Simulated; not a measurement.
The system is Mn2FeSe3.

```
Se Fe Mn
1.0
     3.52575    0.00000    0.00000
    -1.76287    3.05339    0.00000
     0.00000    0.00000    8.56452
Se Fe Mn
3 1 2
Direct
  0.00000 0.00000 0.50000
  0.66667 0.33333 0.83940
  0.33333 0.66667 0.16060
  0.00000 0.00000 0.00000
  0.66667 0.33333 0.33322
  0.33333 0.66667 0.66678
```

The cell comes from a database or a generator and needn't be the stable form of this composition.

| Item | Value |
| --- | --- |
| Program | unnamed code |
| Task | relaxation of cell and atoms |
| Functional | r2SCAN |
| Potentials or basis | built-in PAW |
| Cutoff | 500 eV (not typed: the program's choice for these potentials) |
| k mesh | 9 × 9 × 3 |
| Occupations | fermi-dirac, width 0.05 eV |
| Spin | collinear spin, ferromagnetic start |
| Starting moments | [0.0, 0.0, 0.0, 3.0, 4.0, 4.0] μB |

At the start: volume 15.37 Å³/atom.

**Question.** How do energy, volume and symmetry change on relaxing?

**Answer.** It ends after 8 steps and the volume is 19.32 Å³/atom (+25.7 %); space group P-3m1 (No. 164, to 0.05 Å); moment 6.00 μB per cell.

The path:
```csv
step,energy change (eV),largest force (eV/Å),volume (Å³)
1,0.0000,0.3043,92.20
2,-1.2886,0.2680,103.76
3,-1.6357,0.0830,113.25
4,-1.6521,0.0184,115.50
5,-1.6524,0.0059,115.91
6,-1.6697,0.0054,115.91
7,-1.6697,0.0027,115.94
8,-1.6697,0.0027,115.94
```

Final structure:
```cif
data_structure
_symmetry_space_group_name_H-M 'P 1'
_symmetry_Int_Tables_number 1
_cell_length_a 3.7850
_cell_length_b 3.7850
_cell_length_c 9.3452
_cell_angle_alpha 90.000
_cell_angle_beta 90.000
_cell_angle_gamma 120.000
_cell_volume 115.94
loop_
_atom_site_label
_atom_site_type_symbol
_atom_site_fract_x
_atom_site_fract_y
_atom_site_fract_z
_atom_site_occupancy
Se1 Se 0.00000 0.00000 0.50000 1
Se2 Se 0.66667 0.33333 0.83977 1
Se3 Se 0.33333 0.66667 0.16023 1
Fe1 Fe 0.00000 0.00000 0.00000 1
Mn1 Mn 0.66667 0.33333 0.32920 1
Mn2 Mn 0.33333 0.66667 0.67080 1
```

Caveat: the magnetic or orbital state may not be the lowest; the volume moved by over 15 %; the plane-wave basis is chosen anew once the cell has moved, so the energies of steps on either side of that aren't comparable; only a ferromagnetic start was run, and an antiferromagnetic order may lie lower in energy; the PAW data sets come from PBE, with cores solved anew for the run's functional, which leaves a small shift of forces and pressure; the starting moments weren't kept.

Run time: the r2SCAN cell relaxation behind this (6 atoms in its input) needed 5.3 min (wall time) on 2 threads of Intel Xeon 6975P-C (Granite Rapids), with a peak memory of 1.2 GiB. The command was `dft run input.yaml --threads 2 --pin off --max-ram 5632MiB --backend cpu --events-out ev --progress --plain --runs-dir out`. The host was shared, so the time is rough. The program was a development build.
